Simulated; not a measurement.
# CO on Pt (110), part 3 of 4

Aim: for Pt, prepare the clean (110) slab, then find where and how strongly CO adsorbs.

DFT PBE+D3(BJ), scalar-relativistic, plane waves, PAW.

## 5. Start: CO, bridge (Pt-Pt)

Contents of input.yaml:

```yaml
crystal:
  lattice:
    - [5.5558884578, 0.0, 0.0]
    - [0.0, 7.8572128081, 0.0]
    - [0.0, 0.0, 27.0948605723]
  atoms:
    - { symbol: Pt, position: [0.25, 0.25, 0.3137126311] }
    - { symbol: Pt, position: [0.25, 0.75, 0.3137126311] }
    - { symbol: Pt, position: [0.75, 0.25, 0.3137126311] }
    - { symbol: Pt, position: [0.75, 0.75, 0.3137126311] }
    - { symbol: Pt, position: [0.5, 0.5, 0.3649759366] }
    - { symbol: Pt, position: [0.5, 0.0, 0.3649759366] }
    - { symbol: Pt, position: [0.0, 0.5, 0.3649759366] }
    - { symbol: Pt, position: [0.0, 0.0, 0.3649759366] }
    - { symbol: Pt, position: [0.75, 0.75, 0.4162392421] }
    - { symbol: Pt, position: [0.75, 0.25, 0.4162392421] }
    - { symbol: Pt, position: [0.25, 0.75, 0.4162392421] }
    - { symbol: Pt, position: [0.25, 0.25, 0.4162392421] }
    - { symbol: Pt, position: [0.0, 0.0, 0.4674076249] }
    - { symbol: Pt, position: [0.0, 0.5, 0.4674076249] }
    - { symbol: Pt, position: [0.5, 0.0, 0.4674076249] }
    - { symbol: Pt, position: [0.5, 0.5, 0.4674076249] }
    - { symbol: Pt, position: [0.25, 0.25, 0.522352419] }
    - { symbol: Pt, position: [0.25, 0.75, 0.522352419] }
    - { symbol: Pt, position: [0.75, 0.25, 0.522352419] }
    - { symbol: Pt, position: [0.75, 0.75, 0.522352419] }
    - { symbol: Pt, position: [0.5, 0.5, 0.5676071514] }
    - { symbol: Pt, position: [0.5, 0.0, 0.5676071514] }
    - { symbol: Pt, position: [0.0, 0.5, 0.5676071514] }
    - { symbol: Pt, position: [0.0, 0.0, 0.5676071514] }
    - { symbol: C, position: [0.25, 1.0, 0.6296115303] }
    - { symbol: O, position: [0.25, 1.0, 0.6720550039] }
basis:
  ecutwfc: 420
kpoints:
  mp_grid: { grid: [5, 4, 1] }
hamiltonian:
  xc: pbe
  dispersion: d3bj
scf:
  occupations: { method: gaussian, width: 0.1 }
output:
  forces: true
  eigenvalues: true
  write_density: true
  write_potential: true
  elf: true
  volumetric_format: npy
relax:
  adjacent_minimum: "off"
  f_tol: 0.03
  max_steps: 70
  constraints: [{ sites: [0, 1, 2, 3, 4, 5, 6, 7, 8, 9, 10, 11] }]
efield:
  axis: 3
  dipole_correction: true
```

Run with:

```sh
$ dft run input.yaml --threads 8 --pin off --max-ram 22528MiB --backend cpu --events-out ev --progress --plain --runs-dir out
```

Output:

```text
Warning: RAYON_NUM_THREADS=8 ignored (pool sized by the plan → 8); use --threads N
Engine: dft, x86_64-unknown-linux-gnu
Pseudopotentials: kind: paw
Pseudopotential: Pt, paw, valence charge 18, recommended cutoff 420 eV (normal), Pt.paw
Pseudopotential: C, paw, valence charge 4, recommended cutoff 420 eV (normal), C.paw
Pseudopotential: O, paw, valence charge 6, recommended cutoff 420 eV (normal), O.paw
Functional definition: PBE
  parameter kappa = 0.804
  parameter beta = 0.06672455060314922
  exchange = pbe_x(kappa = kappa, mu = beta*pi^2/3)
  correlation = pbe_c(beta = beta)
Crystal: 26 atoms, lattice volume = 1182.794 Å³
Basis set: ecut = 420 eV, 23103 PW (Γ), exchange–correlation on 80×108×384 points (8 copies of the dense FFT grid, shifted against one another)
Bands: 266, of which v1, the nominal top of the filled ones, is band 221 counted from 1 (220 counted from 0)
Symmetry: 4 space group operations
Space group: Pmm2 (ITA 25), of the structure as read, at distance tolerance 1.1e-4 Å
k-points: 9 of 20
Non-local potential: Pt, projectors of the file, l = 0: 3, l = 1: 2, l = 2: 2, l = 3: 1
Non-local potential: C, projectors of the file, l = 0: 2, l = 1: 2, l = 2: 1
Non-local potential: O, projectors of the file, l = 0: 2, l = 1: 2, l = 2: 1
PAW form: soft (Blöchl's): semilocal exchange-correlation on the pseudo side does not see the compensation charge
PAW one-centre angular grid: Pt, 590 points (default); XC on 64 Gauss nodes
PAW one-centre angular grid: C, 110 points (default); XC on 64 Gauss nodes
PAW one-centre angular grid: O, 110 points (default); XC on 64 Gauss nodes
Initial density: superposition of atomic densities (neutral atoms: chi_scale 0, normalization atom), corrected by the library's trained network
Initial wavefunctions: pseudopotential atomic-orbital guess
Functional: x = pbe(κ = 0.804, μ = 0.2195149727645171), c = pbe(β = 0.06672455060314922)
SCF iter   1: F=—  HF=-301373.924480 eV  |F-HF|=—  |Δ(HF+E_count)|=         —  Δρ=1.07e-2  dr2=1.12e1  ethr=1.77e-3  p=-0.178 e·Å  D=-2.72e-2 V/Å  ΔV_dip=0.74 eV  dr2_dipole=1.99e0  V_vac-E_F(+/−)=5.70/4.96 eV  ⟨swp⟩=7.6  Hψ=10333  notcnv=0  defer=105
efield: sawtooth ramp at fractional position 0.9429 (placed from the atoms, in the widest stretch of the axis that holds none; the zero of the levels goes with the place), width 0.1000; the density the first Hamiltonian is built on has a dipole p = -0.178 e·Å; the dipole correction subtracts the counter field D = -2.72e-2 V/Å, which shifts the + side's vacuum level by +0.74 eV against the − side's; the planar-averaged density in the ramp window peaks in size at 7.6e-6 e/Å³
preconditioner: auto → LDOS  [metal: Δε(μ)=0.004 eV  Ē_g=7.323 eV  σ=0.100 eV  W_gap=0.02  n_scr=242 (ndim 8)  ℏωp=17.1 eV  f_vac=0.617  D(μ)=40.84/eV (n_scr^D=314)  β→1.0]
SCF iter   2: F=—  HF=-301373.680613 eV  |F-HF|=—  |Δ(HF+E_count)|=   2.44e-1  Δρ=5.59e-3  dr2=4.68e-1  ethr=1.77e-3  p=-0.087 e·Å  D=-1.34e-2 V/Å  ΔV_dip=0.36 eV  dr2_dipole=3.05e-2  V_vac-E_F(+/−)=5.75/5.38 eV  ⟨swp⟩=2.0  Hψ=2780  notcnv=0  defer=259
SCF iter   3: F=—  HF=-301373.664719 eV  |F-HF|=—  |Δ(HF+E_count)|=   1.59e-2  Δρ=2.68e-3  dr2=3.67e-1  ethr=1.06e-4  p=-0.106 e·Å  D=-1.62e-2 V/Å  ΔV_dip=0.44 eV  dr2_dipole=1.08e-2  V_vac-E_F(+/−)=5.70/5.26 eV  ⟨swp⟩=2.2  Hψ=3519  notcnv=0  defer=281
SCF iter   4: F=—  HF=-301373.639919 eV  |F-HF|=—  |Δ(HF+E_count)|=   2.48e-2  Δρ=1.05e-3  dr2=3.43e-2  ethr=8.31e-5  p=-0.097 e·Å  D=-1.49e-2 V/Å  ΔV_dip=0.40 eV  dr2_dipole=1.99e-3  V_vac-E_F(+/−)=5.75/5.35 eV  ⟨swp⟩=2.0  Hψ=2964  notcnv=0  defer=281
SCF iter   5: F=—  HF=-301373.640636 eV  |F-HF|=—  |Δ(HF+E_count)|=   7.17e-4  Δρ=3.87e-4  dr2=8.32e-3  ethr=7.76e-6  p=-0.098 e·Å  D=-1.49e-2 V/Å  ΔV_dip=0.40 eV  dr2_dipole=8.52e-4  V_vac-E_F(+/−)=5.74/5.34 eV  ⟨swp⟩=2.0  Hψ=3101  notcnv=0  defer=281
SCF iter   6: F=—  HF=-301373.641863 eV  |F-HF|=—  |Δ(HF+E_count)|=   1.23e-3  Δρ=1.78e-4  dr2=1.04e-3  ethr=1.88e-6  p=-0.099 e·Å  D=-1.51e-2 V/Å  ΔV_dip=0.41 eV  dr2_dipole=4.41e-5  V_vac-E_F(+/−)=5.75/5.34 eV  ⟨swp⟩=1.0  Hψ=2394  notcnv=0  defer=222
SCF iter   7: F=—  HF=-301373.641953 eV  |F-HF|=—  |Δ(HF+E_count)|=   9.04e-5  Δρ=9.18e-5  dr2=2.45e-4  ethr=2.36e-7  p=-0.098 e·Å  D=-1.51e-2 V/Å  ΔV_dip=0.41 eV  dr2_dipole=3.44e-7  V_vac-E_F(+/−)=5.75/5.34 eV  ⟨swp⟩=2.1  Hψ=2753  notcnv=0  defer=222
SCF iter   8: F=—  HF=-301373.642001 eV  |F-HF|=—  |Δ(HF+E_count)|=   4.75e-5  Δρ=4.19e-5  dr2=5.02e-5  ethr=5.54e-8  p=-0.098 e·Å  D=-1.50e-2 V/Å  ΔV_dip=0.41 eV  dr2_dipole=1.52e-6  V_vac-E_F(+/−)=5.75/5.34 eV  ⟨swp⟩=1.9  Hψ=2524  notcnv=0  defer=222
SCF iter   9: F=-301373.642012 eV  HF=-301373.642012 eV  |F-HF|=6.77e-7  |Δ(HF+E_count)|=   1.14e-5  Δρ=1.40e-5  dr2=6.25e-6  ethr=5.09e-9  p=-0.098 e·Å  D=-1.50e-2 V/Å  ΔV_dip=0.41 eV  dr2_dipole=7.40e-8  V_vac-E_F(+/−)=5.75/5.34 eV  ⟨swp⟩=26.6  Hψ=24777  notcnv=0
SCF 1 converged in 9 iterations: F = -301373.642012 eV  dr2 = 6.25e-6
relax step   1: F+E_penalty+E_count = -301373.64201164 eV  Δ(F+E_penalty+E_count) = +0.000e0 eV  max|allowed force component| = 3.187e0 eV/Å  Δτ_max = 0.0000 Å  (9 SCF iters, dr2 threshold 2.25e-5 eV, accepted)
[... 14 lines left out ...]
relax step   2: F+E_penalty+E_count = -301373.99752994 eV  Δ(F+E_penalty+E_count) = -3.555e-1 eV  max|allowed force component| = 1.969e0 eV/Å  Δτ_max = 0.1652 Å  (7 SCF iters, dr2 threshold 1.00e-4 eV, accepted)
[... 10 lines left out ...]
relax step   3: F+E_penalty+E_count = -301374.03260612 eV  Δ(F+E_penalty+E_count) = -3.508e-2 eV  max|allowed force component| = 4.380e-1 eV/Å  Δτ_max = 0.1336 Å  (7 SCF iters, dr2 threshold 1.00e-4 eV, accepted)
[... 10 lines left out ...]
relax step   4: F+E_penalty+E_count = -301374.02961510 eV  Δ(F+E_penalty+E_count) = +2.991e-3 eV  max|allowed force component| = 2.001e0 eV/Å  Δτ_max = 0.0925 Å  (7 SCF iters, dr2 threshold 1.20e-5 eV, rejected (line search))
[... 12 lines left out ...]
relax step   5: F+E_penalty+E_count = -301374.05539169 eV  Δ(F+E_penalty+E_count) = -2.279e-2 eV  max|allowed force component| = 8.257e-2 eV/Å  Δτ_max = 0.0449 Å  (9 SCF iters, accepted)
[... 14 lines left out ...]
relax step   6: F+E_penalty+E_count = -301374.05573757 eV  Δ(F+E_penalty+E_count) = -3.459e-4 eV  max|allowed force component| = 5.900e-3 eV/Å  Δτ_max = 0.0115 Å  (9 SCF iters, accepted)
WARN: The output density's exchange-correlation potential varies sharply where the density is thin. Do not read a vacuum level from v_tot or v_xc, or from such a field of the output density. On a cell that repeats whose density bears no net charge and no dipole along the vacuum's axis use v_es (v_loc + v_h of the components); under efield.dipole_correction with no amplitude use v_es + v_field, which holds any external_charges[].barrier, or the levels of the report's work_function block, which leave it out; under a non-zero efield.amplitude the vacuum is tilted and has no level; on a cell that repeats and bears such a dipole with no correction it is tilted too, and efield.dipole_correction with no amplitude gives each side of its ramp a level where efield: is served; in a cell that repeats whose density bears a net charge (total_charge, or a fill off its count) it is curved and has none; of a slab under crystal.periodic whose density bears no net charge use v_es, which has a level on each side, short of where the two are joined; of another it falls or rises all the way out and has none; of a slab beside external_charges read slab_vacuum_level instead, which it has where they leave it neutral. The grid or the basis barely resolves most such structure, and the values can differ between equally converged runs; as a rule a tighter scf.convergence.dr2_threshold does not remove it. Where the density itself ripples (under the LDA too) a higher basis.ecutwfc lessens it. The files hold the spikes' plane waves up to the density's cutoff. Files: v_tot_of_output_density and the like, and their columns of v_z.tsv (output.write_potential); v_xc_of_output_density and the like, and their columns of v_comp_z.tsv (output.write_potential_components). Measured: with its Gaussian average of σ = 0.25 Å subtracted twice, the exchange-correlation potential is over 0.1 eV at 148 of the grid points where the equally averaged density (valence and model cores) is under 1e-3 e/Å³, and 0.257 eV at the most among them, at an averaged density of 8.7e-4 e/Å³. The input density's (outcome.potential() and, of a run that writes arrays, v_tot and v_xc) is over 0.1 eV, so measured, at 151 points of its own thin density, 0.257 eV at the most. See output.write_potential in the manual, Limitations
SCF converged after 9 iterations
Free energy (F): -301374.055738 eV
Harris-Foulkes:  -301374.055738 eV  (|F-HF|=2.74e-8)
Internal energy: -301373.835758 eV  (E = F + TS)
E sigma→0 (E₀):  -301373.945748 eV
Entropy (-TS):   -0.219980 eV (-8.461 meV/atom)
Fermi energy:    3.321887 eV
Dipole field:    D = -0.026104 V/Å  (p = -0.170628 e·Å, saw-weighted, corrected)
Work function:   Φ+ = 6.0731 eV   Φ− = 5.3659 eV
Levels:          The Fermi level and band energies are counted from a zero that moves with the ramp; work functions are not
--- Per-component energies (eV) ---
  E_band       = -11644.054632
  E_kinetic    = 15545.825682
  E_local      = -879456.752433  (includes V_loc(G=0)·N_el)
  E_nonlocal   = 4880.790323
  E_hartree    = 430882.627961
  E_xc         = -6385.622796
  E_vxc        = -7395.088767  (∫ρ·V_xc dr)
  E_paw        = -227155.472708  (= ΣΔE_a)
  E_vpaw       = -6969.821106  (= ΣTr[D̂ρ^β])
  E_aug_tail   = 0.007225  (compensation charges beyond the density's cutoff)
  E_efield     = 0.002227  (sawtooth field / dipole correction)
  E_vefield    = -14.271479  (∫n·V_field dr)
  E_ewald      = 360328.282214
  E_disp       = -13.523454  (pairwise vdW)
  E_smearing   = -0.219980  (= −TS)
  E_closure    = -0.000000  (closes the sum)
  Σ components = -301374.055738   (vs F -301374.055738, Δ=0.00e0)
--- Forces (eV/Å), atoms counted from 1 ---
  atom   1  Pt    -0.00000000    -0.04706288     0.62214065
  atom   2  Pt    -0.00000000     0.04706288     0.62214065
  atom   3  Pt    -0.00000000    -0.03695668     0.56827627
  atom   4  Pt    -0.00000000     0.03695668     0.56827627
  atom   5  Pt     0.00119000    -0.00000000    -0.72262625
  atom   6  Pt     0.01450760    -0.00000000    -0.97230046
  atom   7  Pt    -0.00119000     0.00000000    -0.72262625
  atom   8  Pt    -0.01450760     0.00000000    -0.97230046
  atom   9  Pt    -0.00000000     0.25621081     0.37680994
  atom  10  Pt    -0.00000000    -0.25621081     0.37680994
  atom  11  Pt    -0.00000000     0.27402227     0.13575767
  atom  12  Pt     0.00000000    -0.27402227     0.13575767
  atom  13  Pt     0.00275897     0.00000000     0.00589978
  atom  14  Pt     0.00013354    -0.00000000     0.00202700
  atom  15  Pt    -0.00275897    -0.00000000     0.00589978
  atom  16  Pt    -0.00013354     0.00000000     0.00202700
  atom  17  Pt    -0.00000000     0.00205370    -0.00385278
  atom  18  Pt     0.00000000    -0.00205370    -0.00385278
  atom  19  Pt    -0.00000000    -0.00038672    -0.00397000
  atom  20  Pt     0.00000000     0.00038672    -0.00397000
  atom  21  Pt    -0.00055810    -0.00000000    -0.00462772
  atom  22  Pt     0.00157152    -0.00000000    -0.00345257
  atom  23  Pt     0.00055810     0.00000000    -0.00462772
  atom  24  Pt    -0.00157152     0.00000000    -0.00345257
  atom  25  C     -0.00000000    -0.00000000     0.00255880
  atom  26  O      0.00000000    -0.00000000    -0.00269545
  max |Σ_I F_I| component: 2.64e-5 eV/Å
--- Band table (eV; the first three rows and the last of 9) ---
  k-point 0: bands = ["-95.1220", "-95.1179", "-95.1041", "-95.1034", "-95.0832", "-95.0763", "-95.0748", "-95.0660", "-95.0504", "-95.0390", "-95.0224", "-95.0213", "-95.0154", "-95.0050", "-94.9453", "-94.9453", "-94.7126", "-94.7013", "-94.4156", "-94.4049", "-94.1988", "-94.1987", "-94.1869", "-94.1869", "-49.5550", "-49.5493", "-49.5264", "-49.5019", "-49.5001", "-49.4901", "-49.4658", "-49.4541", "-49.4372", "-49.4255", "-49.4160", "-49.4099", "-49.3804", "-49.3485", "-49.3405", "-49.3334", "-49.3325", "-49.3205", "-49.3136", "-49.2940", "-49.2933", "-49.2901", "-49.2684", "-49.2624", "-49.2615", "-49.2601", "-49.2463", "-49.2428", "-49.2385", "-49.2254", "-49.2253", "-49.2075", "-49.1982", "-49.1980", "-49.1912", "-49.1876", "-49.1815", "-49.1735", "-49.1690", "-49.1535", "-49.1515", "-49.1502", "-49.1317", "-49.1275", "-49.1261", "-49.1042", "-49.0855", "-49.0759", "-49.0342", "-49.0074", "-48.8874", "-48.7966", "-48.7912", "-48.7844", "-48.7165", "-48.7113", "-48.7006", "-48.6750", "-48.6503", "-48.6477", "-48.4837", "-48.4811", "-48.4709", "-48.4539", "-48.4229", "-48.4181", "-48.4093", "-48.4032", "-48.2732", "-48.2683", "-48.2491", "-48.2464", "-19.1354", "-6.9388", "-5.9990", "-4.4543", "-3.7196", "-3.6872", "-3.5734", "-3.5049", "-3.4867", "-3.4077", "-3.2432", "-3.2375", "-3.1807", "-3.1312", "-2.9808", "-2.8113", "-2.7629", "-2.7334", "-2.6333", "-2.5914", "-2.5283", "-2.3959", "-2.3625", "-2.2573", "-2.0604", "-2.0540", "-1.9849", "-1.9677", "-1.8459", "-1.8241", "-1.7111", "-1.5799", "-1.4810", "-1.3504", "-1.2904", "-1.2218", "-1.1858", "-1.0558", "-0.9717", "-0.9351", "-0.9236", "-0.8747", "-0.8378", "-0.6378", "-0.5942", "-0.5511", "-0.5425", "-0.5343", "-0.5083", "-0.4555", "-0.4047", "-0.3528", "-0.3199", "-0.2822", "-0.2290", "-0.2111", "-0.1653", "-0.1306", "-0.1001", "-0.0370", "-0.0277", "0.0936", "0.1027", "0.1173", "0.1871", "0.2024", "0.2093", "0.3903", "0.4989", "0.5484", "0.5887", "0.6847", "0.7586", "0.7654", "0.7963", "0.8366", "1.0621", "1.0692", "1.1345", "1.1888", "1.2602", "1.2618", "1.3649", "1.4452", "1.4783", "1.5011", "1.5127", "1.6862", "1.7034", "1.8506", "1.8685", "1.8937", "1.9386", "1.9701", "2.0731", "2.1424", "2.2569", "2.3476", "2.4778", "2.4849", "2.5000", "2.5384", "2.5761", "2.5899", "2.8082", "2.8342", "2.8597", "2.8842", "2.9456", "2.9710", "2.9905", "3.0491", "3.0948", "3.1127", "3.1173", "3.2260", "3.2608", "3.2653", "3.2778", "3.3389", "3.3512", "3.3733", "3.4242", "3.4242", "3.4934", "3.5382", "3.5440", "3.5706", "3.5888", "3.6215", "3.6325", "3.7244", "3.7742", "3.7873", "4.2959", "4.5206", "4.8114", "5.3394", "5.3416", "5.5255", "5.5961", "5.7089", "5.7620", "5.7715", "6.2610", "6.2789", "6.3157", "7.0157", "7.2154", "7.4997", "8.2155", "8.7207", "8.8124", "8.9619", "8.9808", "9.0752", "9.1238", "9.1860", "9.4319", "9.5278", "9.5534", "9.6539", "9.7987", "9.9379", "10.0924", "10.3606", "10.6206", "10.8668", "10.9035", "11.0149"]
[... 3 lines left out ...]
--- Relaxed structure (6 steps of the walk, 5 accepted, 0 SCFs on fresh bases) ---
  F+E_penalty+E_count = -301374.05573757 eV   max|allowed force component| = 5.900e-3 eV/Å
  atoms:
    - { symbol: Pt, position: [0.25, 0.25000000000000006, 0.3137126311000001] }
    - { symbol: Pt, position: [0.25, 0.75, 0.3137126311000001] }
    - { symbol: Pt, position: [0.75, 0.25000000000000006, 0.3137126311000001] }
    - { symbol: Pt, position: [0.75, 0.75, 0.3137126311000001] }
    - { symbol: Pt, position: [0.5, 0.5000000000000001, 0.36497593660000005] }
    - { symbol: Pt, position: [0.5, 0.0, 0.36497593660000005] }
    - { symbol: Pt, position: [0.0, 0.5000000000000001, 0.36497593660000005] }
    - { symbol: Pt, position: [0.0, 0.0, 0.36497593660000005] }
    - { symbol: Pt, position: [0.75, 0.75, 0.4162392421000001] }
    - { symbol: Pt, position: [0.75, 0.25000000000000006, 0.4162392421000001] }
    - { symbol: Pt, position: [0.25, 0.75, 0.4162392421000001] }
    - { symbol: Pt, position: [0.25, 0.25000000000000006, 0.4162392421000001] }
    - { symbol: Pt, position: [-0.001200126118129941, 4.284737310923096e-34, 0.4688001655065973] }
    - { symbol: Pt, position: [-0.000697470457924372, 0.5000000000000001, 0.4670138307736101] }
    - { symbol: Pt, position: [0.5012001261181299, 4.652411572412195e-34, 0.4688001655065973] }
    - { symbol: Pt, position: [0.5006974704579245, 0.5000000000000001, 0.4670138307736101] }
    - { symbol: Pt, position: [0.25, 0.24693777930629862, 0.5209513771442613] }
    - { symbol: Pt, position: [0.25, 0.7530622206937013, 0.5209513771442613] }
    - { symbol: Pt, position: [0.75, 0.24380754692106943, 0.5231876847206208] }
    - { symbol: Pt, position: [0.75, 0.7561924530789307, 0.5231876847206208] }
    - { symbol: Pt, position: [0.5000005433972546, 0.5000000000000001, 0.565943597515996] }
    - { symbol: Pt, position: [0.4964107761310908, 1.9009490295729117e-33, 0.5735996549024248] }
    - { symbol: Pt, position: [-5.433972546289052e-7, 0.5000000000000001, 0.565943597515996] }
    - { symbol: Pt, position: [0.0035892238689092925, 2.2931349084946167e-33, 0.5735996549024248] }
    - { symbol: C, position: [0.25, 1.0000000000000002, 0.6273202373957546] }
    - { symbol: O, position: [0.25, 1.0000000000000002, 0.6707221494746819] }
```

Wall time 2.2 min (8 threads of AMD EPYC 9R45 (Zen 5), shared host); peak memory 9.8 GiB.

The steps of the relaxation:

```csv
step,E - E(step 1) (eV/cell),largest force component (eV/Å)
1,0.0000,3.1870
2,-0.3555,1.9692
3,-0.3906,0.4380
4,-0.3876,2.0007
5,-0.4134,0.0826
6,-0.4137,0.0059
```

Step 1 is the start. Step 4 was tried and not accepted.

From the log: work function 6.07 eV (top face), 5.37 eV (bottom face); dipole along +c -0.171 e·Å per cell.

Plane-averaged electrostatic potential energy of an electron across the slab, counted from the Fermi level:

(z (Å), V (eV)): (2.54, 5.37), (3.10, 5.37), (3.39, 5.37), (3.95, 5.37), (4.23, 5.37), (4.80, 5.36), (5.08, 5.36), (5.64, 5.35), (5.93, 5.33), (6.49, 5.20), (7.06, 4.56), (7.34, 3.58), (7.90, -4.33), (8.18, -10.05), (8.75, -12.30), (9.03, -9.88), (9.60, -12.42), (9.88, -14.07), (10.44, -10.38), (10.73, -10.38), (11.29, -14.17), (11.85, -10.10), (12.14, -10.26), (12.70, -13.95), (12.98, -12.07), (13.55, -8.89), (13.83, -12.04), (14.39, -13.58), (14.68, -12.05), (15.24, -13.13), (15.81, -9.20), (16.09, -3.51), (16.65, 2.42), (16.93, 2.57), (17.50, 4.25), (17.78, 4.29), (18.35, 4.35), (18.63, 5.12), (19.19, 5.99), (19.47, 6.05), (20.04, 6.07), (20.60, 6.07), (20.89, 6.07), (21.45, 6.07), (21.73, 6.07), (22.30, 6.07), (22.58, 6.07), (23.14, 6.07), (23.43, 6.07), (23.99, 6.07)

Density in a lattice plane of the grid's cell (edges 5.56 and 27.09 Å, at 0.000 of the third edge), which holds Pt and C and O.

Values in e/Å³, 12 rows by 6 columns:
```
 0.00  0.00  0.00  0.00  0.00  0.00
 0.00  0.00  0.00  0.00  0.00  0.00
 0.00  0.00  0.00  0.00  0.00  0.00
 0.04  3.32  3.32  0.04  0.00  0.00
10.34  1.24  1.24 10.34  0.98  0.98
 1.78  0.33  0.33  1.78  0.34  0.34
 0.37  0.18  0.18  0.37  0.18  0.18
 1.86  0.33  0.33  1.86  0.33  0.33
 0.00  0.01  0.01  0.00  0.01  0.01
 0.00  0.00  0.00  0.00  0.00  0.00
 0.00  0.00  0.00  0.00  0.00  0.00
 0.00  0.00  0.00  0.00  0.00  0.00
```
Columns run along the first of these edges and rows up along the second, over one cell in 6 and 12 even steps from the bottom left corner. Atoms in the plane (fractional): Pt at (0.50, 0.36), Pt at (0.00, 0.36), Pt at (1.00, 0.47), Pt at (0.50, 0.47), Pt at (0.50, 0.57), Pt at (0.00, 0.57), C at (0.25, 0.63), O at (0.25, 0.67).

ELF in the same plane.

Ten even steps from '0' (0.00) to '9' (0.81):
```
000000
000000
000000
000000
000000
299200
099000
666633
733722
522522
833833
522522
844844
111111
000000
000000
000000
000000
000000
000000
```
Columns run along the first of these edges and rows up along the second, over one cell in 6 and 20 even steps from the bottom left corner. Atoms in the plane (fractional): Pt at (0.50, 0.36), Pt at (0.00, 0.36), Pt at (1.00, 0.47), Pt at (0.50, 0.47), Pt at (0.50, 0.57), Pt at (0.00, 0.57), C at (0.25, 0.63), O at (0.25, 0.67).

Both are smooth fields of the valence electrons: close to the nuclei they are not physical.

Outside the cores ELF peaks at 0.90 beside O, off the lines to its neighbours, 0.6 Å from O; 0.86 on the C–O line, 0.5 Å from C; 0.84 in the shell around C, 0.6 Å from C.

(Part 3 of 4 ends here.)
